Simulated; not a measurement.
# The niobium atom (sextet): from Hartree-Fock to the top rungs, def2-TZVP

How much of the correlation energy of the niobium atom (sextet) does each wave-function method recover here?

Method: def2-TZVP, core rule «outside noble gas», up to 4 orbitals frozen; program: unnamed code, Gaussian basis.

Plan: UHF; CCSD(T) on ROHF; CCSD(T) on UHF; CISD; CCSDT(Q) on ROHF; CCSDT(Q) on UHF; CASSCF and MRCISD+Q, 5 electrons in 6 orbitals; CASSCF and MRCISD+Q(relaxed), 5 electrons in 6 orbitals; CASSCF and NEVPT4(SD), 5 electrons in 6 orbitals; CASSCF and NEVPT2, 5 electrons in 6 orbitals; Full CI.

## 1. The atom

A free atom, in its lowest state of this spin that the program finds. No spin-orbit coupling is included. Elements past krypton take def2 core potentials.

1 atom, charge 0, spin multiplicity 6.

In the tables R marks a restricted open-shell determinant and U an unrestricted one; 'valence' is the active space of 5 electrons in 6 orbitals; energies count from the table's Hartree-Fock row.

## 2. UHF

in.yaml

```yaml
crystal:
  periodic: [false, false, false]
  atoms:
    - {symbol: Nb, position_ang: [0.000000, 0.000000, 0.000000]}
basis:
  gaussian: {orbitals: def2-TZVP}
magnetization: {spin_polarized: true, initial_magnetization: 5}
hamiltonian: {xc: hf}
output: {orbitals: {seedname: orbitals}}
```

Run with:

```bash
dft run in.yaml --threads 1 --pin off --events-out ev --progress --plain --max-ram 2393MiB
```

The program printed:

```text
Functional definition: HF
  name "HF"
  cite "Fock, Z. Phys. 61, 126 (1930) doi:10.1007/BF01340294"
  parent pbe
  exchange = exact_x
  correlation = 0
434 factors; their error is unknown
mean field evaluation 1: about -1532.1935 eV, gradient 1.0e1 eV
mean field evaluation 2: about -1532.6150 eV, gradient 3.0e0 eV
mean field evaluation 4: about -1532.6809 eV, gradient 1.9e-1 eV
mean field evaluation 8: about -1532.7644 eV, gradient 2.2e-4 eV
mean field evaluation 16: about -1532.7644 eV, gradient 1.8e-6 eV
mean field evaluation 32: about -1532.7645 eV, gradient 7.7e-3 eV
mean field evaluation 64: about -1532.7645 eV, gradient 8.5e-3 eV
mean field evaluation 96: about -1532.7644 eV, gradient 8.2e-4 eV
mean field evaluation 128: about -1532.7644 eV, gradient 3.8e-4 eV
mean field evaluation 160: about -1531.2037 eV, gradient 3.7e-1 eV
mean field evaluation 192: about -1532.7536 eV, gradient 8.2e-1 eV
mean field evaluation 224: about -1532.7644 eV, gradient 6.1e-4 eV
mean field evaluation 256: about -1532.7642 eV, gradient 2.7e-1 eV
mean field -1532.76453974 eV, -56.3280578902 hartree, gradient 1.5e-6 eV, S^2 8.754402; 9 other end points of the search recorded, 0 dependent functions left out
reference -1532.76453974 eV, -56.3280578902 hartree; 9, 4 occupied and 31, 36 virtual orbitals, 434 factors
Total energy: -1532.76453974 eV, -56.3280578902 hartree
```

Wall time 0.81 s (1 thread of Intel Xeon 6975P-C, shared host).

From the report: ⟨S²⟩ of the determinant 8.754 (pure sextet: 8.75).

## 3. CCSD(T) on ROHF

in.yaml

```yaml
crystal:
  periodic: [false, false, false]
  atoms:
    - {symbol: Nb, position_ang: [0.000000, 0.000000, 0.000000]}
basis:
  gaussian: {orbitals: def2-TZVP}
magnetization: {spin_polarized: false, initial_magnetization: 5}
correlation: {method: ccsd_t, electrons: outside_noble_gas}
```

Launched as before.

The program printed (excerpt; [...] marks lines left out):

```text
Functional definition: HF
  name "HF"
  cite "Fock, Z. Phys. 61, 126 (1930) doi:10.1007/BF01340294"
  parent pbe
[...]
237 factors; integrals over basis functions are off by at most 2.2e-4 eV
[...]
mean field -1532.65619034 eV, -56.3240761235 hartree, gradient 4.5e-7 eV, S^2 8.750000; 20 other end points of the search recorded, 0 dependent functions left out
[...]
determinant -1532.65619034 eV, -56.3240761235 hartree, with singles and doubles -1533.94064485 eV, -56.3712789559 hartree
determinant -1532.65280395 eV, -56.3239516759 hartree, with singles and doubles -1533.93797208 eV, -56.3711807335 hartree
determinant -1531.10860363 eV, -56.2672033606 hartree, with singles and doubles -1531.98802051 eV, -56.2995213350 hartree
determinant -1531.08507354 eV, -56.2663386460 hartree, with singles and doubles -1531.97337285 eV, -56.2989830433 hartree
[...]
determinant -1529.96060536 eV, -56.2250152023 hartree, with singles and doubles -1531.11434480 eV, -56.2674143449 hartree
determinant -1529.94488948 eV, -56.2244376546 hartree, with singles and doubles -1531.22943237 eV, -56.2716437349 hartree
determinant -1532.65619034 eV, -56.3240761235 hartree, with singles and doubles -1533.93925806 eV, -56.3712279922 hartree
determinant -1532.65280395 eV, -56.3239516759 hartree, with singles and doubles -1533.93621546 eV, -56.3711161788 hartree
4 core orbitals not correlated: weight in the atoms' cores, before any rotation towards them, 1.000 or more for the frozen orbitals, at most 0.000 for the correlated occupied ones
reference -1532.65619034 eV, -56.3240761235 hartree; 5, 0 occupied and 31, 36 virtual orbitals, 237 factors
second order -1.07635935 eV of doubles, -0.00000174 eV of singles
cycle   1  -1.28306778 eV  change   -6.9e-8 eV  update   1.5e-6
perturbative correction -0.01748638 eV, -0.0006426127 hartree
Total energy: -1533.95674451 eV, -56.3718706075 hartree
```

Wall time 2.1 s (1 thread of Intel Xeon 6975P-C, shared host).

From the report: correlation -1.3006 eV; T1 0.007; largest double amplitude 0.03.

## 4. CCSD(T) on UHF

in.yaml

```yaml
crystal:
  periodic: [false, false, false]
  atoms:
    - {symbol: Nb, position_ang: [0.000000, 0.000000, 0.000000]}
basis:
  gaussian: {orbitals: def2-TZVP}
magnetization: {spin_polarized: true, initial_magnetization: 5}
correlation: {method: ccsd_t, electrons: outside_noble_gas}
```

Same command.

The program printed (excerpt; [...] marks lines left out):

```text
Functional definition: HF
  name "HF"
  cite "Fock, Z. Phys. 61, 126 (1930) doi:10.1007/BF01340294"
  parent pbe
[...]
237 factors; integrals over basis functions are off by at most 2.2e-4 eV
[...]
mean field -1532.76468854 eV, -56.3280633588 hartree, gradient 1.5e-6 eV, S^2 8.754402; 29 other end points of the search recorded, 0 dependent functions left out
determinant -1532.76468854 eV, -56.3280633588 hartree, with singles and doubles -1534.04101616 eV, -56.3749675337 hartree
determinant -1532.76460022 eV, -56.3280601129 hartree, with singles and doubles -1534.04034557 eV, -56.3749428900 hartree
determinant -1531.22587795 eV, -56.2715131124 hartree, with singles and doubles -1532.10408276 eV, -56.3037865438 hartree
determinant -1531.20504773 eV, -56.2707476160 hartree, with singles and doubles -1532.09715944 eV, -56.3035321165 hartree
[...]
determinant -1530.00686033 eV, -56.2267150412 hartree, with singles and doubles -1531.38476416 eV, -56.2773520732 hartree
determinant -1529.93428031 eV, -56.2240477746 hartree, with singles and doubles -1531.08411336 eV, -56.2663033599 hartree
determinant -1532.76468854 eV, -56.3280633588 hartree, with singles and doubles -1534.03931210 eV, -56.3749049104 hartree
determinant -1532.76460022 eV, -56.3280601129 hartree, with singles and doubles -1534.03888971 eV, -56.3748893878 hartree
4 core orbitals not correlated: weight in the atoms' cores, before any rotation towards them, 0.999 or more for the frozen orbitals, at most 0.000 for the correlated occupied ones
reference -1532.76468854 eV, -56.3280633588 hartree; 5, 0 occupied and 31, 36 virtual orbitals, 237 factors
second order -1.06967592 eV of doubles, -0.00000000 eV of singles
cycle   1  -1.27462357 eV  change   -1.5e-8 eV  update   7.3e-6
[...]
cycle   3  -1.27462453 eV  change   -6.7e-7 eV  update   5.9e-6
perturbative correction -0.01706640 eV, -0.0006271788 hartree
Total energy: -1534.05637948 eV, -56.3755321252 hartree
```

Wall time 3 s (1 thread of Intel Xeon 6975P-C, shared host).

From the report: ⟨S²⟩ of the determinant 8.754 (pure sextet: 8.75); correlation -1.2917 eV; T1 0.008; largest double amplitude 0.04.

## 5. CISD

in.yaml

```yaml
crystal:
  periodic: [false, false, false]
  atoms:
    - {symbol: Nb, position_ang: [0.000000, 0.000000, 0.000000]}
basis:
  gaussian: {orbitals: def2-TZVP}
magnetization: {spin_polarized: false, initial_magnetization: 5}
correlation: {active_space: {ras: {orbitals: [0, 5, 31], electrons: 5, max_holes: 2, max_particles: 2}, fixed_orbitals: true}}
```

The command is unchanged.

The program printed (excerpt; [...] marks lines left out):

```text
Functional definition: HF
  name "HF"
  cite "Fock, Z. Phys. 61, 126 (1930) doi:10.1007/BF01340294"
  parent pbe
[...]
237 factors; integrals over basis functions are off by at most 2.2e-4 eV
[...]
mean field -1532.65619034 eV, -56.3240761235 hartree, gradient 4.5e-7 eV, S^2 8.750000; 13 other end points of the search recorded, 0 dependent functions left out
reference -1532.65619034 eV, -56.3240761235 hartree; 9, 4 occupied and 31, 36 virtual orbitals, 237 factors
state -1533.92258400 eV, -56.3706152318 hartree
Total energy: -1533.92258400 eV, -56.3706152318 hartree
```

It took 0.84 s on 1 thread of Intel Xeon 6975P-C, shared host.

From the report: 588 determinants.

## 6. CCSDT(Q) on ROHF

in.yaml

```yaml
crystal:
  periodic: [false, false, false]
  atoms:
    - {symbol: Nb, position_ang: [0.000000, 0.000000, 0.000000]}
basis:
  gaussian: {orbitals: def2-TZVP}
magnetization: {spin_polarized: false, initial_magnetization: 5}
correlation: {method: ccsdt_q, electrons: outside_noble_gas}
```

Same command.

The program printed (excerpt; [...] marks lines left out):

```text
Functional definition: HF
  name "HF"
  cite "Fock, Z. Phys. 61, 126 (1930) doi:10.1007/BF01340294"
  parent pbe
[...]
350 factors; integrals over basis functions are off by at most 2.7e-8 eV
[...]
mean field -1532.65619167 eV, -56.3240761722 hartree, gradient 4.0e-7 eV, S^2 8.750000; 20 other end points of the search recorded, 0 dependent functions left out
[...]
determinant -1532.65619167 eV, -56.3240761722 hartree, with singles and doubles -1533.94077197 eV, -56.3712836274 hartree
determinant -1532.65280528 eV, -56.3239517246 hartree, with singles and doubles -1533.93775968 eV, -56.3711729280 hartree
determinant -1531.10860803 eV, -56.2672035225 hartree, with singles and doubles -1531.99652207 eV, -56.2998337615 hartree
determinant -1531.08507763 eV, -56.2663387961 hartree, with singles and doubles -1531.98670711 eV, -56.2994730685 hartree
[...]
determinant -1529.96060770 eV, -56.2250152884 hartree, with singles and doubles -1531.15578791 eV, -56.2689373512 hartree
determinant -1529.94489451 eV, -56.2244378393 hartree, with singles and doubles -1531.40772110 eV, -56.2781957250 hartree
determinant -1532.65619167 eV, -56.3240761722 hartree, with singles and doubles -1533.93925469 eV, -56.3712278685 hartree
determinant -1532.65280528 eV, -56.3239517246 hartree, with singles and doubles -1533.93621209 eV, -56.3711160551 hartree
4 core orbitals not correlated: weight in the atoms' cores, before any rotation towards them, 1.000 or more for the frozen orbitals, at most 0.000 for the correlated occupied ones
reference -1532.65619167 eV, -56.3240761722 hartree; 5, 0 occupied and 31, 36 virtual orbitals, 350 factors
second order -1.07635555 eV of doubles, -0.00000174 eV of singles
cycle   1  -1.23939527 eV  change   -1.6e-1 eV  update   3.1e-2
[...]
cycle  14  -1.30672177 eV  change   -2.3e-8 eV  update   2.7e-7
perturbative correction -0.00069875 eV, -0.0000256787 hartree
Total energy: -1533.96361219 eV, -56.3721229902 hartree
```

Wall time 3.4 s (1 thread of Intel Xeon 6975P-C, shared host).

From the report: correlation -1.3074 eV; T1 0.007; largest double amplitude 0.03.

## 7. CCSDT(Q) on UHF

in.yaml

```yaml
crystal:
  periodic: [false, false, false]
  atoms:
    - {symbol: Nb, position_ang: [0.000000, 0.000000, 0.000000]}
basis:
  gaussian: {orbitals: def2-TZVP}
magnetization: {spin_polarized: true, initial_magnetization: 5}
correlation: {method: ccsdt_q, electrons: outside_noble_gas}
```

Same command.

The program printed (excerpt; [...] marks lines left out):

```text
Functional definition: HF
  name "HF"
  cite "Fock, Z. Phys. 61, 126 (1930) doi:10.1007/BF01340294"
  parent pbe
[...]
350 factors; integrals over basis functions are off by at most 2.7e-8 eV
[...]
mean field -1532.76469025 eV, -56.3280634216 hartree, gradient 1.4e-6 eV, S^2 8.754402; 32 other end points of the search recorded, 0 dependent functions left out
determinant -1532.76469025 eV, -56.3280634216 hartree, with singles and doubles -1534.04102662 eV, -56.3749679179 hartree
determinant -1532.76460185 eV, -56.3280601728 hartree, with singles and doubles -1534.04066432 eV, -56.3749546035 hartree
determinant -1531.22588258 eV, -56.2715132825 hartree, with singles and doubles -1532.11363164 eV, -56.3041374588 hartree
determinant -1531.20505194 eV, -56.2707477708 hartree, with singles and doubles -1532.10519121 eV, -56.3038272787 hartree
[...]
determinant -1530.00686540 eV, -56.2267152277 hartree, with singles and doubles -1531.41305402 eV, -56.2783917062 hartree
determinant -1529.93428282 eV, -56.2240478670 hartree, with singles and doubles -1531.08004856 eV, -56.2661539811 hartree
determinant -1532.76469025 eV, -56.3280634216 hartree, with singles and doubles -1534.03930881 eV, -56.3749047896 hartree
determinant -1532.76460185 eV, -56.3280601728 hartree, with singles and doubles -1534.03888684 eV, -56.3748892826 hartree
4 core orbitals not correlated: weight in the atoms' cores, before any rotation towards them, 0.999 or more for the frozen orbitals, at most 0.000 for the correlated occupied ones
reference -1532.76469025 eV, -56.3280634216 hartree; 5, 0 occupied and 31, 36 virtual orbitals, 350 factors
second order -1.06967207 eV of doubles, -0.00000000 eV of singles
cycle   1  -1.23146265 eV  change   -1.6e-1 eV  update   3.1e-2
[...]
cycle  15  -1.29765717 eV  change    2.6e-7 eV  update   2.4e-7
perturbative correction -0.00067387 eV, -0.0000247642 hartree
Total energy: -1534.06302129 eV, -56.3757762072 hartree
```

It took 5 s on 1 thread of Intel Xeon 6975P-C, shared host.

From the report: ⟨S²⟩ of the determinant 8.754 (pure sextet: 8.75); correlation -1.2983 eV; T1 0.008; largest double amplitude 0.04.

(Part 1 of 2 ends here.)
